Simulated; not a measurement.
**C7H12: one molecule under many settings**

Aim: run C7H12 under a spread of inputs, and see what each costs and gives.

Computed with an electronic-structure code, Gaussian basis. Level: the settings change from run to run.

1 further run of the same task is left out (it didn't finish).

## Step 1: The relaxed structure

An earlier PBE0-D4 in a triple-zeta def2 set relaxation fixed the geometry.

SMILES `CC#CCCCC`, 19 atoms, charge 0, spin multiplicity 1.

Atoms are counted from 1 here; the program's logs count them from 0.

Bond lengths: C1–C2 1.451 Å, C1–H8 1.093 Å, C1–H9 1.093 Å, C1–H10 1.093 Å, C2–C3 1.203 Å, C3–C4 1.455 Å, C4–C5 1.530 Å, C4–H11 1.095 Å, C4–H12 1.097 Å, C5–C6 1.519 Å, C5–H13 1.095 Å, C5–H14 1.096 Å, C6–C7 1.518 Å, C6–H15 1.097 Å, C6–H16 1.095 Å, C7–H17 1.094 Å, C7–H18 1.094 Å, C7–H19 1.092 Å. Angles: C2–C1–H8 111.1°, C2–C1–H9 111.1°, C2–C1–H10 111.2°, H8–C1–H9 107.8°, H8–C1–H10 107.8°, H9–C1–H10 107.8°, C1–C2–C3 179.7°, C2–C3–C4 178.9°, C3–C4–C5 113.3°, C3–C4–H11 109.0°, C3–C4–H12 109.2°, C5–C4–H11 109.6°, C5–C4–H12 109.4°, H11–C4–H12 106.2°, C4–C5–C6 113.5°, C4–C5–H13 108.9°, C4–C5–H14 108.4°, C6–C5–H13 109.5° and more.

Geometry (Å):

```
atom    x (Å)    y (Å)    z (Å)
  C1   0.9587  -2.5358  -2.3958
  C2   0.5587  -1.9965  -1.1094
  C3   0.2303  -1.5547  -0.0402
  C4  -0.1824  -1.0006   1.2406
  C5  -0.8133   0.3880   1.1241
  C6   0.1402   1.4424   0.5903
  C7  -0.5093   2.8088   0.4611
  H8   1.1575  -1.7356  -3.1135
  H9   1.8681  -3.1354  -2.3046
 H10   0.1776  -3.1747  -2.8157
 H11  -0.8918  -1.6870   1.7149
 H12   0.6866  -0.9503   1.9076
 H13  -1.6923   0.3257   0.4735
 H14  -1.1758   0.6873   2.1139
 H15   1.0113   1.5073   1.2533
 H16   0.5219   1.1165  -0.3825
 H17  -0.8795   3.1657   1.4266
 H18  -1.3605   2.7757  -0.2248
 H19   0.1941   3.5530   0.0805
```

## Step 2: wB97/aug-cc-pVTZ

This run has multiplicity 3, coordinates scaled by 1.25.

Input file in.yaml:

```yaml
crystal:
  periodic: [false, false, false]
  atoms:
    - {symbol: C, position_ang: [1.198406, -3.169711, -2.994739]}
    - {symbol: C, position_ang: [0.698380, -2.495609, -1.386765]}
    - {symbol: C, position_ang: [0.287909, -1.943350, -0.050195]}
    - {symbol: C, position_ang: [-0.227967, -1.250747, 1.550781]}
    - {symbol: C, position_ang: [-1.016646, 0.485012, 1.405157]}
    - {symbol: C, position_ang: [0.175240, 1.803044, 0.737936]}
    - {symbol: C, position_ang: [-0.636592, 3.511043, 0.576353]}
    - {symbol: H, position_ang: [1.446851, -2.169558, -3.891888]}
    - {symbol: H, position_ang: [2.335108, -3.919241, -2.880803]}
    - {symbol: H, position_ang: [0.222042, -3.968413, -3.519686]}
    - {symbol: H, position_ang: [-1.114783, -2.108716, 2.143578]}
    - {symbol: H, position_ang: [0.858273, -1.187843, 2.384497]}
    - {symbol: H, position_ang: [-2.115344, 0.407097, 0.591935]}
    - {symbol: H, position_ang: [-1.469787, 0.859186, 2.642432]}
    - {symbol: H, position_ang: [1.264096, 1.884152, 1.566631]}
    - {symbol: H, position_ang: [0.652316, 1.395688, -0.478186]}
    - {symbol: H, position_ang: [-1.099417, 3.957064, 1.783303]}
    - {symbol: H, position_ang: [-1.700653, 3.469637, -0.281049]}
    - {symbol: H, position_ang: [0.242586, 4.441237, 0.100683]}
basis:
  gaussian: {orbitals: aug-cc-pVTZ}
magnetization: {spin_polarized: true, initial_magnetization: 2}
hamiltonian: {xc: {name: wB97}}
```

Command:

```
$ dft run in.yaml --threads 2 --pin off --events-out ev --progress --plain --max-ram 32768MiB --backend cuda --devices 0, --max-vram 18GiB
```

Log:

```text
Functional definition: wB97
  name "wB97"
  cite "Chai & Head-Gordon, J. Chem. Phys. 128, 084106 (2008) doi:10.1063/1.2834918"
  cite "Becke, J. Chem. Phys. 107, 8554 (1997) doi:10.1063/1.475007"
  parameter omega = 0.4/bohr
  parameter cx1 = 1.13116
  parameter cx2 = -2.74915
  parameter cx3 = 12.0900
  parameter cx4 = -5.71642
  parameter css1 = -2.55352
  parameter css2 = 11.8926
  parameter css3 = -26.9452
  parameter css4 = 17.0927
  parameter cos1 = 3.99051
  parameter cos2 = -17.0066
  parameter cos3 = 1.07292
  parameter cos4 = 8.88211
  # The coefficients of nought are those of the uniform gas.
  exchange = spin_sum(e_x_unif_sr(omega)*poly(b97_u_x, 1, cx1, cx2, cx3, cx4)) + exact_x_lr(omega)
  correlation = spin_sum(e_c_pw_same_spin*poly(b97_u_same, 1, css1, css2, css3, css4))
      + integral(e_c_pw_opposite_spin*poly(b97_u_opposite, 1, cos1, cos2, cos3, cos4))
2147 factors; their error is unknown
1350 factors; integrals over basis functions are off by at most 3.5e-5 eV
mean field evaluation 1: about -7428.1470 eV, gradient 2.2e1 eV
mean field evaluation 2: about -7430.2986 eV, gradient 1.6e1 eV
mean field evaluation 4: about -7431.8630 eV, gradient 2.5e0 eV
mean field evaluation 8: about -7431.9203 eV, gradient 2.2e-1 eV
mean field evaluation 16: about -7432.0463 eV, gradient 2.1e0 eV
mean field evaluation 32: about -7432.4846 eV, gradient 9.0e-3 eV
mean field evaluation 64: about -7432.2448 eV, gradient 1.7e0 eV
mean field -7432.48461658 eV, -273.1387717402 hartree, gradient 8.7e-6 eV, S^2 2.024451; 6 other end points of the search recorded, 0 dependent functions left out
reference -7432.48459050 eV, -273.1387707819 hartree; 28, 26 occupied and 570, 572 virtual orbitals, 2147 factors
Total energy: -7432.48459050 eV, -273.1387707819 hartree
```

Wall time 30 s (1 × H100 (card shared with other runs) with 2 threads of AMD EPYC 7R13, shared host); peak host memory 1.5 GiB.

⟨S²⟩ 2.024.

## Step 3: B97M-V/aug-cc-pVDZ

Input file in.yaml:

```yaml
crystal:
  periodic: [false, false, false]
  atoms:
    - {symbol: C, position_ang: [0.958725, -2.535769, -2.395792]}
    - {symbol: C, position_ang: [0.558704, -1.996487, -1.109412]}
    - {symbol: C, position_ang: [0.230327, -1.554680, -0.040156]}
    - {symbol: C, position_ang: [-0.182374, -1.000598, 1.240624]}
    - {symbol: C, position_ang: [-0.813316, 0.388010, 1.124126]}
    - {symbol: C, position_ang: [0.140192, 1.442436, 0.590348]}
    - {symbol: C, position_ang: [-0.509274, 2.808835, 0.461082]}
    - {symbol: H, position_ang: [1.157481, -1.735646, -3.113511]}
    - {symbol: H, position_ang: [1.868086, -3.135393, -2.304642]}
    - {symbol: H, position_ang: [0.177634, -3.174730, -2.815749]}
    - {symbol: H, position_ang: [-0.891826, -1.686973, 1.714862]}
    - {symbol: H, position_ang: [0.686618, -0.950274, 1.907598]}
    - {symbol: H, position_ang: [-1.692276, 0.325678, 0.473548]}
    - {symbol: H, position_ang: [-1.175830, 0.687349, 2.113945]}
    - {symbol: H, position_ang: [1.011277, 1.507322, 1.253305]}
    - {symbol: H, position_ang: [0.521853, 1.116550, -0.382549]}
    - {symbol: H, position_ang: [-0.879533, 3.165651, 1.426642]}
    - {symbol: H, position_ang: [-1.360523, 2.775709, -0.224840]}
    - {symbol: H, position_ang: [0.194069, 3.552990, 0.080546]}
basis:
  gaussian: {orbitals: aug-cc-pVDZ}
hamiltonian: {xc: {name: B97M-V}}
```

Command:

```
$ dft run in.yaml --threads 2 --pin off --events-out ev --progress --plain --max-ram 32768MiB --backend cpu
```

Log (excerpt; [...] marks lines left out):

```text
Functional definition: B97M-V
  name "B97M-V"
  cite "Mardirossian & Head-Gordon, J. Chem. Phys. 142, 074111 (2015) doi:10.1063/1.4907719"
  cite "Becke, J. Chem. Phys. 107, 8554 (1997) doi:10.1063/1.475007"
  cite "Vydrov & Van Voorhis, J. Chem. Phys. 133, 244103 (2010) doi:10.1063/1.3521275"
  # Of w^i u^j: cxij and so on, Table III.
[...]
  gx(w, u) = cx00 + cx01*u + cx02*u^2 + (cx10 + cx11*u)*w
  gss(w, u) = css00 + css02*u^2 + css10*w + (css32*w^3 + css42*w^4)*u^2
  gos(w, u) = cos00 + cos01*u + cos03*u^3 + cos10*w + cos32*w^3*u^2
[...]
      + integral(e_c_pw_mod_opposite_spin*gos(b97_w_opposite, b97_u_opposite)) + vv10(b, c)
2394 factors; their error is unknown
[...]
mean field -7454.58629795 eV, -273.9509935498 hartree, gradient 1.3e-5 eV, S^2 0.000000; 0 other end points of the search recorded, 0 dependent functions left out
reference -7454.58647668 eV, -273.9510001177 hartree; 27, 27 occupied and 242, 242 virtual orbitals, 2394 factors
Total energy: -7454.58647668 eV, -273.9510001177 hartree
```

Run time: 21 s. Hardware: 2 threads of AMD EPYC 7R13, shared host.

## Step 4: r2SCAN0/pcseg-2

Set apart from the defaults: atoms shaken by 0.03 Å, density fitting with def2-universal-jkfit, the search for lower states set to light.

Input file in.yaml:

```yaml
crystal:
  periodic: [false, false, false]
  atoms:
    - {symbol: C, position_ang: [0.947598, -2.551168, -2.433604]}
    - {symbol: C, position_ang: [0.572501, -1.957377, -1.056435]}
    - {symbol: C, position_ang: [0.229178, -1.581064, 0.008947]}
    - {symbol: C, position_ang: [-0.110655, -1.009171, 1.181056]}
    - {symbol: C, position_ang: [-0.788830, 0.444322, 1.073659]}
    - {symbol: C, position_ang: [0.161868, 1.474912, 0.605014]}
    - {symbol: C, position_ang: [-0.544898, 2.873076, 0.442924]}
    - {symbol: H, position_ang: [1.159025, -1.685055, -3.100589]}
    - {symbol: H, position_ang: [1.916551, -3.157966, -2.263756]}
    - {symbol: H, position_ang: [0.170167, -3.167745, -2.844548]}
    - {symbol: H, position_ang: [-0.927507, -1.736742, 1.710194]}
    - {symbol: H, position_ang: [0.703523, -0.954058, 1.852660]}
    - {symbol: H, position_ang: [-1.692377, 0.298457, 0.455007]}
    - {symbol: H, position_ang: [-1.176853, 0.679834, 2.154470]}
    - {symbol: H, position_ang: [0.999298, 1.453800, 1.306409]}
    - {symbol: H, position_ang: [0.548723, 1.095545, -0.354136]}
    - {symbol: H, position_ang: [-0.858643, 3.189861, 1.401483]}
    - {symbol: H, position_ang: [-1.345137, 2.749633, -0.257523]}
    - {symbol: H, position_ang: [0.194838, 3.574960, 0.050848]}
basis:
  gaussian: {orbitals: pcseg-2, fitting: {mean_field: def2-universal-jkfit}}
hamiltonian: {xc: {name: r2SCAN0}}
scf: {lower_state_search: light}
```

Command:

```
$ dft run in.yaml --threads 2 --pin off --events-out ev --progress --plain --max-ram 32768MiB --backend cuda --devices 0, --max-vram 18GiB
```

Log (excerpt; [...] marks lines left out):

```text
Functional definition: r2SCAN0
  name "r2SCAN0"
  cite "Bursch, Neugebauer, Ehlert & Grimme, J. Chem. Phys. 156, 134105 (2022) doi:10.1063/5.0086040"
  cite "Furness, Kaplan, Ning, Perdew & Sun, J. Phys. Chem. Lett. 11, 8208 (2020) doi:10.1021/acs.jpclett.0c02405"
  cite "Furness, Kaplan, Ning, Perdew & Sun, J. Phys. Chem. Lett. 11, 9248 (2020) doi:10.1021/acs.jpclett.0c03077"
  parent r2scan
[...]
741 factors; integrals over basis functions are off by at most 1.1e0 eV
[...]
mean field -7449.71102456 eV, -273.7718305572 hartree, gradient 2.5e-5 eV, S^2 0.000000; 0 other end points of the search recorded, 0 dependent functions left out
reference -7449.71104190 eV, -273.7718311943 hartree; 27, 27 occupied and 351, 351 virtual orbitals, 741 factors
Total energy: -7449.71104190 eV, -273.7718311943 hartree
```

It took 12 s on 1 × H100 (card shared with other runs) with 2 threads of AMD EPYC 7R13, shared host.

## Step 5: wB97M-V/def2-TZVPP

Set apart from the defaults: charge -1, multiplicity 2, atoms shaken by 0.15 Å.

Input file in.yaml:

```yaml
crystal:
  periodic: [false, false, false]
  atoms:
    - {symbol: C, position_ang: [1.115174, -2.599856, -2.193289]}
    - {symbol: C, position_ang: [0.220140, -1.998010, -1.160094]}
    - {symbol: C, position_ang: [0.447009, -1.384679, -0.121908]}
    - {symbol: C, position_ang: [-0.368580, -1.049509, 1.429632]}
    - {symbol: C, position_ang: [-0.883844, 0.394082, 1.193438]}
    - {symbol: C, position_ang: [0.464126, 1.546538, 0.504411]}
    - {symbol: C, position_ang: [-0.609188, 2.622054, 0.449074]}
    - {symbol: H, position_ang: [1.141381, -1.801929, -3.243174]}
    - {symbol: H, position_ang: [1.988530, -3.251431, -2.464575]}
    - {symbol: H, position_ang: [-0.033859, -3.209770, -3.032508]}
    - {symbol: H, position_ang: [-0.928638, -1.885074, 1.791651]}
    - {symbol: H, position_ang: [0.865835, -0.947850, 1.647788]}
    - {symbol: H, position_ang: [-1.647484, 0.673917, 0.475568]}
    - {symbol: H, position_ang: [-1.276954, 0.602937, 2.173022]}
    - {symbol: H, position_ang: [1.156657, 1.272867, 1.301133]}
    - {symbol: H, position_ang: [0.394353, 1.092781, -0.500784]}
    - {symbol: H, position_ang: [-0.925369, 3.299737, 1.352989]}
    - {symbol: H, position_ang: [-1.142167, 2.921162, -0.315344]}
    - {symbol: H, position_ang: [0.181723, 3.243003, 0.012173]}
basis:
  gaussian: {orbitals: def2-TZVPP}
total_charge: -1
magnetization: {spin_polarized: true, initial_magnetization: 1}
hamiltonian: {xc: {name: wB97M-V}}
output: {forces: true}
```

The command is unchanged.

Log:

```text
Functional definition: wB97M-V
  name "wB97M-V"
  cite "Mardirossian & Head-Gordon, J. Chem. Phys. 144, 214110 (2016) doi:10.1063/1.4952647"
  cite "Becke, J. Chem. Phys. 107, 8554 (1997) doi:10.1063/1.475007"
  cite "Vydrov & Van Voorhis, J. Chem. Phys. 133, 244103 (2010) doi:10.1063/1.3521275"
  # Of w^i u^j: cxij and so on, Table III.
  parameter omega = 0.3/bohr
  parameter cx = 0.15
  parameter cx01 = 1.007
  parameter cx10 = 0.259
  parameter css00 = 0.443
  parameter css04 = -1.437
  parameter css10 = -4.535
  parameter css20 = -3.390
  parameter css43 = 4.278
  parameter cos00 = 1.000
  parameter cos10 = 1.358
  parameter cos20 = 2.924
  parameter cos21 = -8.812
  parameter cos60 = -1.390
  parameter cos61 = 9.142
  parameter b = 6.0
  parameter c = 0.01
  gx(w, u) = 1 - cx + cx01*u + cx10*w
  gss(w, u) = css00 + css04*u^4 + css10*w + css20*w^2 + css43*w^4*u^3
  gos(w, u) = cos00 + cos10*w + (cos20 + cos21*u)*w^2 + (cos60 + cos61*u)*w^6
  exchange = spin_sum(e_x_unif_sr(omega)*gx(b97_w, b97_u_x)) + cx*exact_x_sr(omega) + exact_x_lr(omega)
  correlation = spin_sum(e_c_pw_mod_same_spin*gss(b97_w, b97_u_same))
      + integral(e_c_pw_mod_opposite_spin*gos(b97_w_opposite, b97_u_opposite)) + vv10(b, c)
1968 factors; their error is unknown
525 factors; integrals over basis functions are off by at most 1.9e-5 eV
mean field evaluation 1: about -7435.3483 eV, gradient 3.3e1 eV
mean field evaluation 2: about -7437.1466 eV, gradient 2.7e1 eV
mean field evaluation 4: about -7440.9872 eV, gradient 1.8e0 eV
mean field evaluation 8: about -7441.0243 eV, gradient 1.9e-1 eV
mean field evaluation 16: about -7440.9910 eV, gradient 1.0e-2 eV
mean field evaluation 32: about -7439.8169 eV, gradient 6.2e0 eV
mean field -7440.99093906 eV, -273.4513733257 hartree, gradient 4.0e-5 eV, S^2 0.755625; 2 other end points of the search recorded, 0 dependent functions left out
the calculation of the forces begins
reference -7440.99100482 eV, -273.4513757421 hartree; 28, 27 occupied and 357, 358 virtual orbitals, 1968 factors
Total energy: -7440.99100482 eV, -273.4513757421 hartree
Atom 0 at     1.115174    -2.599856    -2.193289 Å, force    -4.759027     1.594743    -7.112311 eV/Å
Atom 1 at     0.220140    -1.998010    -1.160094 Å, force     0.658927    -3.206512    -2.803464 eV/Å
Atom 2 at     0.447009    -1.384679    -0.121908 Å, force     0.270996     1.923679     5.284519 eV/Å
Atom 3 at    -0.368580    -1.049509     1.429632 Å, force     5.267207     1.813779    -4.957011 eV/Å
Atom 4 at    -0.883844     0.394082     1.193438 Å, force     2.207885    -1.369344     0.347252 eV/Å
Atom 5 at     0.464126     1.546538     0.504411 Å, force    -6.977741    -4.942862     1.423521 eV/Å
Atom 6 at    -0.609188     2.622054     0.449074 Å, force     5.805958     4.366426     4.799778 eV/Å
Atom 7 at     1.141381    -1.801929    -3.243174 Å, force     0.381622    -1.607319     2.961727 eV/Å
Atom 8 at     1.988530    -3.251431    -2.464575 Å, force    -0.789087     0.346393     1.650805 eV/Å
Atom 9 at    -0.033859    -3.209770    -3.032508 Å, force     3.133564     0.414647     1.582023 eV/Å
Atom 10 at    -0.928638    -1.885074     1.791651 Å, force    -0.413442    -0.259174     0.352994 eV/Å
Atom 11 at     0.865835    -0.947850     1.647788 Å, force    -3.559542    -0.417089     1.078881 eV/Å
Atom 12 at    -1.647484     0.673917     0.475568 Å, force    -0.204274    -1.030595    -0.291702 eV/Å
Atom 13 at    -1.276954     0.602937     2.173022 Å, force     0.094236     1.626559     0.609543 eV/Å
Atom 14 at     1.156657     1.272867     1.301133 Å, force     0.391375     1.130962    -0.688174 eV/Å
Atom 15 at     0.394353     1.092781    -0.500784 Å, force     1.492659    -0.075201     0.766535 eV/Å
Atom 16 at    -0.925369     3.299737     1.352989 Å, force     0.552533    -1.893163    -1.193669 eV/Å
Atom 17 at    -1.142167     2.921162    -0.315344 Å, force    -3.902820    -0.643749    -4.106622 eV/Å
Atom 18 at     0.181723     3.243003     0.012173 Å, force     0.348970     2.227821     0.295373 eV/Å
Dipole moment:    -0.138560     1.221982     0.615969 e Å
```

Run time: 12 s. Hardware: 1 × H100 (card shared with other runs) with 2 threads of AMD EPYC 7R13, shared host; peak host memory 1.2 GiB.

Largest force 8.707 eV/Å, ⟨S²⟩ 0.756.

## Step 6: revPBE/cc-pVTZ-DK

Set apart from the defaults: unrestricted orbitals, atoms shaken by 0.08 Å, a grid of angular degree 23, a point charge of -1.00 e beside it.

Input file in.yaml:

```yaml
crystal:
  periodic: [false, false, false]
  atoms:
    - {symbol: C, position_ang: [0.871507, -2.543581, -2.452041]}
    - {symbol: C, position_ang: [0.454478, -1.926361, -1.091564]}
    - {symbol: C, position_ang: [0.198236, -1.759070, -0.304904]}
    - {symbol: C, position_ang: [-0.204376, -1.039169, 1.226417]}
    - {symbol: C, position_ang: [-0.671331, 0.409344, 1.111216]}
    - {symbol: C, position_ang: [0.199328, 1.441084, 0.501608]}
    - {symbol: C, position_ang: [-0.589149, 2.881892, 0.528208]}
    - {symbol: H, position_ang: [1.169701, -1.737443, -3.202214]}
    - {symbol: H, position_ang: [1.760306, -3.151412, -2.357298]}
    - {symbol: H, position_ang: [0.243339, -3.332955, -2.803099]}
    - {symbol: H, position_ang: [-0.808949, -1.858782, 1.629266]}
    - {symbol: H, position_ang: [0.612110, -0.870068, 1.847356]}
    - {symbol: H, position_ang: [-1.598273, 0.409952, 0.490137]}
    - {symbol: H, position_ang: [-1.021818, 0.650126, 2.148404]}
    - {symbol: H, position_ang: [1.015094, 1.478510, 1.218228]}
    - {symbol: H, position_ang: [0.627299, 1.101550, -0.391020]}
    - {symbol: H, position_ang: [-0.897651, 3.179751, 1.558262]}
    - {symbol: H, position_ang: [-1.323532, 2.661125, -0.224690]}
    - {symbol: H, position_ang: [0.345565, 3.673365, -0.058463]}
basis:
  gaussian: {orbitals: cc-pVTZ-DK, final_grid: {core_spheres: 8, valence_spheres: 7, degree: 23}, point_charges: [{charge: -1.00, position_ang: [5.591, 0.133, -0.367]}]}
magnetization: {spin_polarized: true, initial_magnetization: 0}
hamiltonian: {xc: {name: revPBE}}
output: {forces: true}
```

Same command.

Log (excerpt; [...] marks lines left out):

```text
Functional definition: revPBE
  name "revPBE"
  cite "Zhang & Yang, Phys. Rev. Lett. 80, 890 (1998) doi:10.1103/PhysRevLett.80.890"
  cite "Perdew, Burke & Ernzerhof, Phys. Rev. Lett. 77, 3865 (1996) doi:10.1103/PhysRevLett.77.3865"
[...]
1875 factors; their error is unknown
[...]
mean field -7438.85044163 eV, -273.3727114958 hartree, gradient 9.6e-6 eV, S^2 0.000000; 0 other end points of the search recorded, 0 dependent functions left out
[...]
reference -7438.85049206 eV, -273.3727133491 hartree; 27, 27 occupied and 351, 351 virtual orbitals, 1875 factors
Total energy: -7438.85049206 eV, -273.3727133491 hartree
Relativity: scalar
Atom 0 at     0.871507    -2.543581    -2.452041 Å, force     0.928710     2.446331     1.178890 eV/Å
Atom 1 at     0.454478    -1.926361    -1.091564 Å, force    35.181051   -26.410475  -110.097289 eV/Å
[...]
Atom 9 at     0.243339    -3.332955    -2.803099 Å, force    -1.533898     0.010877    -0.576037 eV/Å
Atom 10 at    -0.808949    -1.858782     1.629266 Å, force    -0.699796     0.754171     0.507438 eV/Å
Atom 11 at     0.612110    -0.870068     1.847356 Å, force     2.444219    -0.911116     0.956262 eV/Å
Atom 12 at    -1.598273     0.409952     0.490137 Å, force    -0.195503    -0.056277     0.307667 eV/Å
Atom 13 at    -1.021818     0.650126     2.148404 Å, force     0.267079     0.336111    -0.453728 eV/Å
Atom 14 at     1.015094     1.478510     1.218228 Å, force     0.904312     0.560424     0.005146 eV/Å
Atom 15 at     0.627299     1.101550    -0.391020 Å, force     0.388524    -0.015129    -1.934590 eV/Å
Atom 16 at    -0.897651     3.179751     1.558262 Å, force     0.130177    -0.037083    -0.889464 eV/Å
Atom 17 at    -1.323532     2.661125    -0.224690 Å, force    -1.142203     0.788515    -0.160571 eV/Å
Atom 18 at     0.345565     3.673365    -0.058463 Å, force    -3.061754    -1.824062     2.008528 eV/Å
Dipole moment:     0.250199    -0.021377     0.025708 e Å
```

Wall time 5.5 s (1 × H100 (card shared with other runs) with 2 threads of AMD EPYC 7R13, shared host).

Largest force 120.090 eV/Å, dipole 1.21 D, ⟨S²⟩ 0.000.

## Step 7: PBE0-DH/pcseg-2

Options: relativity set to scalar, high accuracy.

Input file in.yaml:

```yaml
crystal:
  periodic: [false, false, false]
  atoms:
    - {symbol: C, position_ang: [0.958725, -2.535769, -2.395792]}
    - {symbol: C, position_ang: [0.558704, -1.996487, -1.109412]}
    - {symbol: C, position_ang: [0.230327, -1.554680, -0.040156]}
    - {symbol: C, position_ang: [-0.182374, -1.000598, 1.240624]}
    - {symbol: C, position_ang: [-0.813316, 0.388010, 1.124126]}
    - {symbol: C, position_ang: [0.140192, 1.442436, 0.590348]}
    - {symbol: C, position_ang: [-0.509274, 2.808835, 0.461082]}
    - {symbol: H, position_ang: [1.157481, -1.735646, -3.113511]}
    - {symbol: H, position_ang: [1.868086, -3.135393, -2.304642]}
    - {symbol: H, position_ang: [0.177634, -3.174730, -2.815749]}
    - {symbol: H, position_ang: [-0.891826, -1.686973, 1.714862]}
    - {symbol: H, position_ang: [0.686618, -0.950274, 1.907598]}
    - {symbol: H, position_ang: [-1.692276, 0.325678, 0.473548]}
    - {symbol: H, position_ang: [-1.175830, 0.687349, 2.113945]}
    - {symbol: H, position_ang: [1.011277, 1.507322, 1.253305]}
    - {symbol: H, position_ang: [0.521853, 1.116550, -0.382549]}
    - {symbol: H, position_ang: [-0.879533, 3.165651, 1.426642]}
    - {symbol: H, position_ang: [-1.360523, 2.775709, -0.224840]}
    - {symbol: H, position_ang: [0.194069, 3.552990, 0.080546]}
basis:
  gaussian: {orbitals: pcseg-2}
hamiltonian: {xc: {name: PBE0-DH}, pseudopotentials: {relativity: scalar}}
accuracy: high
```

The command is unchanged.

Log (excerpt; [...] marks lines left out):

```text
Functional definition: PBE0-DH
  name "PBE0-DH"
  cite "Brémond & Adamo, J. Chem. Phys. 135, 024106 (2011) doi:10.1063/1.3604569"
  cite "Perdew, Burke & Ernzerhof, Phys. Rev. Lett. 77, 3865 (1996) doi:10.1103/PhysRevLett.77.3865"
[...]
7063 factors; integrals over basis functions are off by at most 8.0e-8 eV
[...]
mean field -7445.15075118 eV, -273.6042436014 hartree, gradient 2.6e-8 eV, S^2 0.000000; 0 other end points of the search recorded, 0 dependent functions left out
7 core orbitals not correlated: weight in the atoms' cores, before any rotation towards them, 1.000 or more for the frozen orbitals, at most 0.000 for the correlated occupied ones
reference -7445.15075448 eV, -273.6042437229 hartree; 20, 20 occupied and 351, 351 virtual orbitals, 7063 factors
second order -38.86204078 eV of doubles, -0.00000000 eV of singles
Total energy: -7450.00850958 eV, -273.7827629300 hartree
Relativity: scalar
```

Run time: 12 s. Hardware: 1 × H100 (card shared with other runs) with 2 threads of AMD EPYC 7R13, shared host; peak host memory 4.2 GiB.

(Part 1 of 2 ends here.)
